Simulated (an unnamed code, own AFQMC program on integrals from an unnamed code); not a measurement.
# CH₂Ge (singlet): quantum Monte Carlo beside coupled cluster at distance Ge1–C2 = 1.362 Å, cc-pVDZ

How near does AFQMC come to the top of the ladder for CH₂Ge (singlet)?

Computed with the unnamed code, Gaussian basis, and an in-house AFQMC program on its integrals; all values are calculated. Level: cc-pVDZ, frozen cores.

Plan: PBE (unrestricted); r2SCAN (unrestricted); PBE0 (unrestricted); B3LYP (unrestricted); wB97M-V (unrestricted); B2PLYP (unrestricted); CCSD(T) on RHF; CCSDT(Q) on RHF; Phaseless AFQMC, CISD trial on RHF; Phaseless AFQMC, CID trial on RHF; UHF; CCSD(T) on UHF; CCSDT(Q) on UHF; Phaseless AFQMC, CISD trial on UHF.

7 further runs of the same task are left out: 7 that didn't finish.

### 1 What is computed

The geometry derives from a PBE0/def2-TZVP stationary point (not a proven minimum). One bond is set to the value named and the two fragments are kept rigid. No spin-orbit coupling is included. The filled d shell of Ge may be among the frozen orbitals whatever the setting's name suggests; the logs give the count.

4 atoms, charge 0, spin multiplicity 1.

Atoms are counted from 1 here; the program's logs count them from 0.

Bond lengths: Ge1–C2 1.362 Å, Ge1–H3 1.526 Å, C2–H4 1.081 Å. Angles: C2–Ge1–H3 129.6°, Ge1–C2–H4 146.3°.

### 2 PBE (unrestricted)

in.yaml reads:

```yaml
crystal:
  periodic: [false, false, false]
  atoms:
    - {symbol: Ge, position_ang: [0.000000, -0.035252, 0.200781]}
    - {symbol: C, position_ang: [0.000000, 0.156064, -1.147715]}
    - {symbol: H, position_ang: [0.000000, 0.991427, 1.329140]}
    - {symbol: H, position_ang: [0.000000, -0.310579, -2.122742]}
basis:
  gaussian: {orbitals: cc-pVDZ}
magnetization: {spin_polarized: true, initial_magnetization: 0}
hamiltonian: {xc: {name: PBE}}
output: {orbitals: {seedname: orbitals}}
```

On the command line:

```bash
$ dft run in.yaml --threads 1 --pin off --events-out ev --progress --plain --max-ram 1382MiB
```

What it wrote:

```text
Functional definition: PBE
  name "PBE"
  cite "Perdew, Burke & Ernzerhof, Phys. Rev. Lett. 77, 3865 (1996) doi:10.1103/PhysRevLett.77.3865"
  parent pbe
  parameter kappa = 0.804
  parameter beta = 0.06672455060314922
  exchange = pbe_x(kappa = kappa, mu = beta*pi^2/3)
  correlation = pbe_c(beta = beta)
671 factors; their error is unknown
mean field evaluation 1: about -57550.1506 eV, gradient 5.9e1 eV
mean field evaluation 2: about -57483.5235 eV, gradient 9.6e1 eV
mean field evaluation 4: about -57568.0074 eV, gradient 9.3e0 eV
mean field evaluation 8: about -57568.7125 eV, gradient 1.6e-1 eV
mean field evaluation 16: about -57568.7033 eV, gradient 3.4e-6 eV
mean field -57568.70332792 eV, -2115.6108258325 hartree, gradient 3.4e-6 eV, S^2 0.000000; 0 other end points of the search recorded, 0 dependent functions left out
reference -57568.70335241 eV, -2115.6108267324 hartree; 20, 20 occupied and 31, 31 virtual orbitals, 671 factors
Total energy: -57568.70335241 eV, -2115.6108267324 hartree
```

Run time: 1.2 s. Hardware: 1 thread of Arm Neoverse V2, shared host.

From the report: ⟨S²⟩ of the determinant 0.000 (pure singlet: 0.00).

### 3 r2SCAN (unrestricted)

in.yaml: that of step 2 with these lines changed.

```diff
@@ -10,3 +10,2 @@
 magnetization: {spin_polarized: true, initial_magnetization: 0}
-hamiltonian: {xc: {name: PBE}}
-output: {orbitals: {seedname: orbitals}}
+hamiltonian: {xc: {name: r2SCAN}}
```

Same command.

What it wrote:

```text
Functional definition: r2SCAN
  name "r2SCAN"
  cite "Furness, Kaplan, Ning, Perdew & Sun, J. Phys. Chem. Lett. 11, 8208 (2020) doi:10.1021/acs.jpclett.0c02405"
  cite "Furness, Kaplan, Ning, Perdew & Sun, J. Phys. Chem. Lett. 11, 9248 (2020) doi:10.1021/acs.jpclett.0c03077"
  parent r2scan
  parameter k0 = 0.174
  parameter k1 = 0.065
  parameter a1 = 4.9479
  exchange = r2scan_x(k0 = k0, k1 = k1, a1 = a1)
  correlation = r2scan_c
671 factors; their error is unknown
mean field evaluation 1: about -57562.6883 eV, gradient 5.3e1 eV
mean field evaluation 2: about -57512.0896 eV, gradient 8.6e1 eV
mean field evaluation 4: about -57577.4377 eV, gradient 6.4e0 eV
mean field evaluation 8: about -57577.7723 eV, gradient 1.3e-1 eV
mean field evaluation 16: about -57577.7629 eV, gradient 2.2e-5 eV
mean field -57577.76293916 eV, -2115.9437604048 hartree, gradient 2.2e-5 eV, S^2 0.000000; 1 other end points of the search recorded, 0 dependent functions left out
reference -57577.76294785 eV, -2115.9437607239 hartree; 20, 20 occupied and 31, 31 virtual orbitals, 671 factors
Total energy: -57577.76294785 eV, -2115.9437607239 hartree
```

Wall time 3.5 s (1 thread of Arm Neoverse V2, shared host).

From the report: ⟨S²⟩ of the determinant 0.000 (pure singlet: 0.00).

### 4 PBE0 (unrestricted)

in.yaml: that of step 3 with these lines changed.

```diff
@@ -10,2 +10,3 @@
 magnetization: {spin_polarized: true, initial_magnetization: 0}
-hamiltonian: {xc: {name: r2SCAN}}
+hamiltonian: {xc: {name: PBE0}}
+output: {orbitals: {seedname: orbitals}}
```

Same command.

What it wrote:

```text
Functional definition: PBE0
  name "PBE0"
  cite "Adamo & Barone, J. Chem. Phys. 110, 6158 (1999) doi:10.1063/1.478522"
  cite "Perdew, Burke & Ernzerhof, Phys. Rev. Lett. 77, 3865 (1996) doi:10.1103/PhysRevLett.77.3865"
  parent pbe
  parameter a = 0.25
  parameter kappa = 0.804
  parameter beta = 0.06672455060314922
  exchange = (1 - a)*pbe_x(kappa = kappa, mu = beta*pi^2/3) + a*exact_x
  correlation = pbe_c(beta = beta)
548 factors; integrals over basis functions are off by at most 1.3e-3 eV
mean field evaluation 1: about -57557.9307 eV, gradient 4.8e1 eV
mean field evaluation 2: about -57522.2467 eV, gradient 7.7e1 eV
mean field evaluation 4: about -57570.0678 eV, gradient 2.7e0 eV
mean field evaluation 8: about -57570.1654 eV, gradient 2.8e-1 eV
mean field evaluation 16: about -57570.1658 eV, gradient 1.9e-5 eV
mean field -57570.16579860 eV, -2115.6645706385 hartree, gradient 1.9e-5 eV, S^2 0.000000; 1 other end points of the search recorded, 0 dependent functions left out
reference -57570.16581733 eV, -2115.6645713270 hartree; 20, 20 occupied and 31, 31 virtual orbitals, 548 factors
Total energy: -57570.16581733 eV, -2115.6645713270 hartree
```

Run time: 1.9 s. Hardware: 1 thread of Arm Neoverse V2, shared host.

From the report: ⟨S²⟩ of the determinant 0.000 (pure singlet: 0.00).

### 5 B3LYP (unrestricted)

in.yaml: that of step 4 with these lines changed.

```diff
@@ -10,3 +10,2 @@
 magnetization: {spin_polarized: true, initial_magnetization: 0}
-hamiltonian: {xc: {name: PBE0}}
-output: {orbitals: {seedname: orbitals}}
+hamiltonian: {xc: {name: B3LYP}}
```

The command is unchanged.

What it wrote, cut to the lines that bear on the results:

```text
Functional definition: B3LYP
  name "B3LYP"
  cite "Stephens, Devlin, Chabalowski & Frisch, J. Phys. Chem. 98, 11623 (1994) doi:10.1021/j100096a001"
  cite "Becke, Phys. Rev. A 38, 3098 (1988) doi:10.1103/PhysRevA.38.3098"
  cite "Lee, Yang & Parr, Phys. Rev. B 37, 785 (1988) doi:10.1103/PhysRevB.37.785"
  cite "Vosko, Wilk & Nusair, Can. J. Phys. 58, 1200 (1980) doi:10.1139/p80-159"
[...]
548 factors; integrals over basis functions are off by at most 1.3e-3 eV
[...]
mean field -57579.99638321 eV, -2116.0258379597 hartree, gradient 2.8e-5 eV, S^2 0.000000; 0 other end points of the search recorded, 0 dependent functions left out
reference -57579.99655705 eV, -2116.0258443482 hartree; 20, 20 occupied and 31, 31 virtual orbitals, 548 factors
Total energy: -57579.99655705 eV, -2116.0258443482 hartree
```

It took 1.7 s on 1 thread of Arm Neoverse V2, shared host.

From the report: ⟨S²⟩ of the determinant 0.000 (pure singlet: 0.00).

### 6 wB97M-V (unrestricted)

in.yaml: that of step 5 with these lines changed.

```diff
@@ -10,2 +10,3 @@
 magnetization: {spin_polarized: true, initial_magnetization: 0}
-hamiltonian: {xc: {name: B3LYP}}
+hamiltonian: {xc: {name: wB97M-V}}
+output: {orbitals: {seedname: orbitals}}
```

Launched as before.

What it wrote, cut to the lines that bear on the results:

```text
Functional definition: wB97M-V
  name "wB97M-V"
  cite "Mardirossian & Head-Gordon, J. Chem. Phys. 144, 214110 (2016) doi:10.1063/1.4952647"
  cite "Becke, J. Chem. Phys. 107, 8554 (1997) doi:10.1063/1.475007"
  cite "Vydrov & Van Voorhis, J. Chem. Phys. 133, 244103 (2010) doi:10.1063/1.3521275"
  # Of w^i u^j: cxij and so on, Table III.
[...]
  gx(w, u) = 1 - cx + cx01*u + cx10*w
  gss(w, u) = css00 + css04*u^4 + css10*w + css20*w^2 + css43*w^4*u^3
  gos(w, u) = cos00 + cos10*w + (cos20 + cos21*u)*w^2 + (cos60 + cos61*u)*w^6
[...]
      + integral(e_c_pw_mod_opposite_spin*gos(b97_w_opposite, b97_u_opposite)) + vv10(b, c)
548 factors; integrals over basis functions are off by at most 1.3e-3 eV
161 factors; integrals over basis functions are off by at most 4.7e-6 eV
[...]
mean field -57574.93988976 eV, -2115.8400152527 hartree, gradient 7.5e-5 eV, S^2 0.000000; 1 other end points of the search recorded, 0 dependent functions left out
reference -57574.93992090 eV, -2115.8400163972 hartree; 20, 20 occupied and 31, 31 virtual orbitals, 548 factors
Total energy: -57574.93992090 eV, -2115.8400163972 hartree
```

Wall time 7.5 s (1 thread of Arm Neoverse V2, shared host).

From the report: ⟨S²⟩ of the determinant 0.000 (pure singlet: 0.00).

### 7 B2PLYP (unrestricted)

in.yaml: that of step 6 with these lines changed.

```diff
@@ -10,3 +10,3 @@
 magnetization: {spin_polarized: true, initial_magnetization: 0}
-hamiltonian: {xc: {name: wB97M-V}}
-output: {orbitals: {seedname: orbitals}}
+hamiltonian: {xc: {name: B2PLYP}}
+correlation: {electrons: outside_noble_gas}
```

Same command.

What it wrote, cut to the lines that bear on the results:

```text
Functional definition: B2PLYP
  name "B2PLYP"
  cite "Grimme, J. Chem. Phys. 124, 034108 (2006) doi:10.1063/1.2148954"
  cite "Becke, Phys. Rev. A 38, 3098 (1988) doi:10.1103/PhysRevA.38.3098"
  cite "Lee, Yang & Parr, Phys. Rev. B 37, 785 (1988) doi:10.1103/PhysRevB.37.785"
[...]
548 factors; integrals over basis functions are off by at most 1.3e-3 eV
[...]
mean field -57563.91888641 eV, -2115.4350008500 hartree, gradient 5.5e-6 eV, S^2 0.000000; 3 other end points of the search recorded, 0 dependent functions left out
15 core orbitals not correlated: weight in the atoms' cores, before any rotation towards them, 0.986 or more for the frozen orbitals, at most 0.010 for the correlated occupied ones
reference -57563.91899858 eV, -2115.4350049722 hartree; 5, 5 occupied and 31, 31 virtual orbitals, 548 factors
second order -7.85464250 eV of doubles, -0.00000000 eV of singles
Total energy: -57566.03975206 eV, -2115.5129412248 hartree
```

Wall time 3 s (1 thread of Arm Neoverse V2, shared host).

From the report: ⟨S²⟩ of the determinant 0.000 (pure singlet: 0.00).

### 8 CCSD(T) on RHF

in.yaml: that of step 7 with these lines changed.

```diff
@@ -9,4 +9,3 @@
   gaussian: {orbitals: cc-pVDZ}
-magnetization: {spin_polarized: true, initial_magnetization: 0}
-hamiltonian: {xc: {name: B2PLYP}}
-correlation: {electrons: outside_noble_gas}
+magnetization: {spin_polarized: false}
+correlation: {method: ccsd_t, electrons: outside_noble_gas, hamiltonian_folder: ham}
```

Same command.

What it wrote, cut to the lines that bear on the results:

```text
Functional definition: HF
  name "HF"
  cite "Fock, Z. Phys. 61, 126 (1930) doi:10.1007/BF01340294"
  parent pbe
[...]
548 factors; integrals over basis functions are off by at most 1.3e-3 eV
[...]
mean field -57526.10121090 eV, -2114.0452269088 hartree, gradient 1.5e-6 eV, S^2 0.000000; 0 other end points of the search recorded, 0 dependent functions left out; unrestricted orbitals would lower it
15 core orbitals not correlated: weight in the atoms' cores, before any rotation towards them, 0.989 or more for the frozen orbitals, at most 0.007 for the correlated occupied ones
reference -57526.10121090 eV, -2114.0452269088 hartree; 5, 5 occupied and 31, 31 virtual orbitals, 548 factors
second order -6.08740157 eV of doubles, -0.00000000 eV of singles
cycle   1  -6.30766482 eV  change   -2.2e-1 eV  update   8.4e-2
[...]
cycle  10  -6.65372941 eV  change   -5.8e-6 eV  update   6.6e-6
perturbative correction -0.30127454 eV, -0.0110716350 hartree
Total energy: -57533.05621485 eV, -2114.3008185895 hartree
```

It took 0.78 s on 1 thread of Arm Neoverse V2, shared host.

From the report: correlation -6.9550 eV; T1 0.020; largest double amplitude 0.13.

This run also writes the integrals to the folder ham.

### 9 CCSDT(Q) on RHF

in.yaml: that of step 8 with these lines changed.

```diff
@@ -10,2 +10,2 @@
 magnetization: {spin_polarized: false}
-correlation: {method: ccsd_t, electrons: outside_noble_gas, hamiltonian_folder: ham}
+correlation: {method: ccsdt_q, electrons: outside_noble_gas}
```

Same command.

What it wrote, cut to the lines that bear on the results:

```text
Functional definition: HF
  name "HF"
  cite "Fock, Z. Phys. 61, 126 (1930) doi:10.1007/BF01340294"
  parent pbe
[...]
977 factors; integrals over basis functions are off by at most 2.7e-7 eV
[...]
mean field -57526.10145267 eV, -2114.0452357937 hartree, gradient 2.9e-6 eV, S^2 0.000000; 0 other end points of the search recorded, 0 dependent functions left out; unrestricted orbitals would lower it
15 core orbitals not correlated: weight in the atoms' cores, before any rotation towards them, 0.989 or more for the frozen orbitals, at most 0.007 for the correlated occupied ones
reference -57526.10145267 eV, -2114.0452357937 hartree; 5, 5 occupied and 31, 31 virtual orbitals, 977 factors
second order -6.08743645 eV of doubles, -0.00000000 eV of singles
cycle   1  -6.30767632 eV  change   -2.2e-1 eV  update   1.0e-1
[...]
cycle  15  -6.97220398 eV  change   -3.3e-7 eV  update   3.7e-7
perturbative correction -0.03081615 eV, -0.0011324727 hartree
Total energy: -57533.10447281 eV, -2114.3025920369 hartree
```

It took 4 s on 1 thread of Arm Neoverse V2, shared host.

From the report: correlation -7.0030 eV; T1 0.019; largest double amplitude 0.15.

### 10 Phaseless AFQMC, CISD trial on RHF

It reads the integrals that the CCSD(T) run on this determinant wrote.

On the command line:

```bash
$ afqmc ham --method phaseless --trial cisd --walkers 70 --populations 1 --least-time 40 --time-step 0.005 --steps-per-block 50 --equilibration-blocks 28 --max-blocks 300 --target-error 0.00038 --factor-cut 1e-05 --seed 3653 --release-times 0.24,0.51,0.99,1.62,2.4 --release-step 0.03 --release-every 4 --taylor-order 6
```

What it wrote:

```text
orbitals 36  electrons 5 5  factors 299 of 548
reference energy -2114.04522691 Eh
CCSD correlation -0.24451983 Eh in 11 cycles, weight of the determinant in the CISD state 0.8631
energy of the start -2114.289747 Eh
 block  time / (1/Eh)  mean weight  energy / Eh
     1     0.250  1.0006  -2114.287295
     2     0.500  0.9990  -2114.291223
     3     0.750  1.0002  -2114.294832
     4     1.000  1.0019  -2114.294166
     5     1.250  1.0013  -2114.299361
     6     1.500  0.9976  -2114.295936
     7     1.750  1.0011  -2114.294474
     8     2.000  1.0015  -2114.294712
     9     2.250  1.0000  -2114.294926
    10     2.500  1.0025  -2114.311088
    17     4.250  0.9983  -2114.306775
    25     6.250  0.9995  -2114.315409
    33     8.250  1.0020  -2114.311209
    41    10.250  0.9996  -2114.308288
    49    12.250  1.0002  -2114.308054
    57    14.250  0.9995  -2114.294304
    65    16.250  1.0004  -2114.306028
    73    18.250  0.9988  -2114.301059
    81    20.250  1.0004  -2114.313615
    89    22.250  1.0007  -2114.318531
    97    24.250  0.9994  -2114.297504
   105    26.250  1.0005  -2114.297631
   113    28.250  0.9987  -2114.305416
   121    30.250  1.0029  -2114.300921
   129    32.250  1.0011  -2114.305875
   137    34.250  0.9992  -2114.300855
   145    36.250  1.0009  -2114.304575
   153    38.250  1.0020  -2114.312467
   161    40.250  1.0000  -2114.298550
   169    42.250  1.0016  -2114.301514
   177    44.250  1.0017  -2114.296574
   185    46.250  0.9995  -2114.295598
   193    48.250  0.9994  -2114.298716
   201    50.250  0.9995  -2114.309765
   209    52.250  0.9994  -2114.300892
   217    54.250  1.0011  -2114.299147
   225    56.250  0.9997  -2114.306404
   233    58.250  0.9977  -2114.292293
   241    60.250  1.0000  -2114.296630
   249    62.250  1.0005  -2114.307606
   257    64.250  1.0000  -2114.301670
   265    66.250  0.9994  -2114.303745
   273    68.250  1.0002  -2114.306930
   281    70.250  1.0016  -2114.297578
   289    72.250  0.9991  -2114.293969
   297    74.250  1.0002  -2114.317181
   305    76.250  1.0008  -2114.306640
   313    78.250  0.9998  -2114.300879
   321    80.250  1.0003  -2114.310036
blocks merged  error / Eh  count
     1  0.000432  300
     2  0.000531  150
     4  0.000609  75
     8  0.000736  37
    16  0.000744  18
    32  0.000938  9
released: time / (1/Eh)  energy / Eh  error  mean overlap
  0.24  -2114.302795  0.000745  0.9973
  0.51  -2114.302715  0.000657  0.9977
  0.99  -2114.302993  0.000613  0.9901
  1.62  -2114.303474  0.000650  0.9824
  2.40  -2114.302951  0.000821  1.0002
energy -2114.303036 +/- 0.000744 Eh
```

Energy -57533.1166 ± 0.0202 eV. Caveats: constraint bias not in the error; error above the target.

### 11 Phaseless AFQMC, CID trial on RHF (settings varied)

It reads the integrals that the CCSD(T) run on this determinant wrote.

On the command line:

```bash
$ afqmc ham --method phaseless --trial cid --walkers 80 --populations 1 --least-time 40 --time-step 0.05 --steps-per-block 50 --equilibration-blocks 12 --max-blocks 240 --target-error 0.00076 --factor-cut 1e-05 --seed 5353 --release-times 0.5,1,2 --release-step 0.02 --release-every 4 --taylor-order 2
```

What it wrote:

```text
orbitals 36  electrons 5 5  factors 299 of 548
reference energy -2114.04522691 Eh
CCSD correlation -0.24451983 Eh in 11 cycles, weight of the determinant in the CISD state 0.8631
energy of the start -2114.289790 Eh
 block  time / (1/Eh)  mean weight  energy / Eh
     1     2.500  1.0027  -2114.301517
     2     5.000  1.0195  -2114.298672
     3     7.500  0.9963  -2114.298919
     4    10.000  1.0147  -2114.300873
     5    12.500  0.9691  -2114.303236
     6    15.000  1.0045  -2114.300957
     7    17.500  0.9818  -2114.300383
     8    20.000  0.9967  -2114.304478
     9    22.500  1.0075  -2114.320024
    10    25.000  1.0028  -2114.301494
    11    27.500  1.0097  -2114.300653
    13    32.500  1.0004  -2114.326875
    15    37.500  0.9728  -2114.299415
    17    42.500  1.0139  -2114.299340
    19    47.500  1.0092  -2114.298843
    21    52.500  1.0019  -2114.304993
    23    57.500  0.9912  -2114.306827
    25    62.500  0.9910  -2114.310784
    27    67.500  1.0015  -2114.300343
    29    72.500  0.9913  -2114.300989
    31    77.500  0.9912  -2114.320552
    33    82.500  1.0013  -2114.296110
    35    87.500  0.9826  -2114.305096
    37    92.500  1.0040  -2114.299456
    39    97.500  0.9994  -2114.302519
    41   102.500  1.0081  -2114.299520
    43   107.500  0.9982  -2114.293802
    45   112.500  1.0046  -2114.301523
    47   117.500  0.9942  -2114.309033
    49   122.500  0.9931  -2114.297902
    51   127.500  1.0125  -2114.307913
    53   132.500  0.9862  -2114.298522
    55   137.500  1.0225  -2114.297138
    57   142.500  0.9799  -2114.298657
    59   147.500  0.9793  -2114.302919
    61   152.500  1.0025  -2114.300459
    63   157.500  1.0044  -2114.301500
    65   162.500  0.9897  -2114.300560
    67   167.500  1.0112  -2114.308982
    69   172.500  1.0054  -2114.304969
    71   177.500  1.0038  -2114.312838
    73   182.500  1.0184  -2114.297332
    75   187.500  1.0034  -2114.300502
    77   192.500  0.9929  -2114.307091
    79   197.500  1.0131  -2114.314555
    81   202.500  0.9876  -2114.298276
    83   207.500  1.0015  -2114.303287
    85   212.500  0.9829  -2114.303655
    87   217.500  1.0072  -2114.328906
    89   222.500  0.9849  -2114.294678
    91   227.500  1.0114  -2114.310182
    93   232.500  0.9825  -2114.297126
    95   237.500  1.0061  -2114.299064
    97   242.500  0.9813  -2114.297245
    99   247.500  1.0121  -2114.296281
   101   252.500  1.0049  -2114.302044
blocks merged  error / Eh  count
     1  0.000682  90
     2  0.000760  45
     4  0.000545  22
     8  0.000562  11
released: time / (1/Eh)  energy / Eh  error  mean overlap
  0.50  -2114.303234  0.001031  0.9713
  1.00  -2114.303657  0.001155  0.9738
  2.00  -2114.302621  0.001259  0.9883
energy -2114.303604 +/- 0.000760 Eh
```

Energy -57533.1320 ± 0.0207 eV. Caveats: constraint bias not in the error.

### 12 UHF

in.yaml: that of step 9 with these lines changed.

```diff
@@ -9,3 +9,4 @@
   gaussian: {orbitals: cc-pVDZ}
-magnetization: {spin_polarized: false}
-correlation: {method: ccsdt_q, electrons: outside_noble_gas}
+magnetization: {spin_polarized: true, initial_magnetization: 0}
+hamiltonian: {xc: hf}
+output: {orbitals: {seedname: orbitals}}
```

On the command line:

```bash
$ dft run in.yaml --threads 1 --pin off --events-out ev --progress --plain --max-ram 1382MiB
```

What it wrote:

```text
Functional definition: HF
  name "HF"
  cite "Fock, Z. Phys. 61, 126 (1930) doi:10.1007/BF01340294"
  parent pbe
  exchange = exact_x
  correlation = 0
548 factors; integrals over basis functions are off by at most 1.3e-3 eV
mean field evaluation 1: about -57522.5599 eV, gradient 2.5e1 eV
mean field evaluation 2: about -57522.5642 eV, gradient 2.5e1 eV
mean field evaluation 4: about -57526.0611 eV, gradient 1.7e0 eV
mean field evaluation 8: about -57526.1011 eV, gradient 3.5e-2 eV
mean field evaluation 16: about -57525.9463 eV, gradient 2.8e0 eV
mean field evaluation 32: about -57522.5636 eV, gradient 2.5e1 eV
mean field -57526.24393449 eV, -2114.0504719037 hartree, gradient 1.9e-5 eV, S^2 0.443706; 2 other end points of the search recorded, 0 dependent functions left out
reference -57526.24393449 eV, -2114.0504719037 hartree; 20, 20 occupied and 31, 31 virtual orbitals, 548 factors
Total energy: -57526.24393449 eV, -2114.0504719037 hartree
```

It took 1.1 s on 1 thread of Arm Neoverse V2, shared host.

From the report: ⟨S²⟩ of the determinant 0.444 (pure singlet: 0.00).

[end of part 1 of 2]
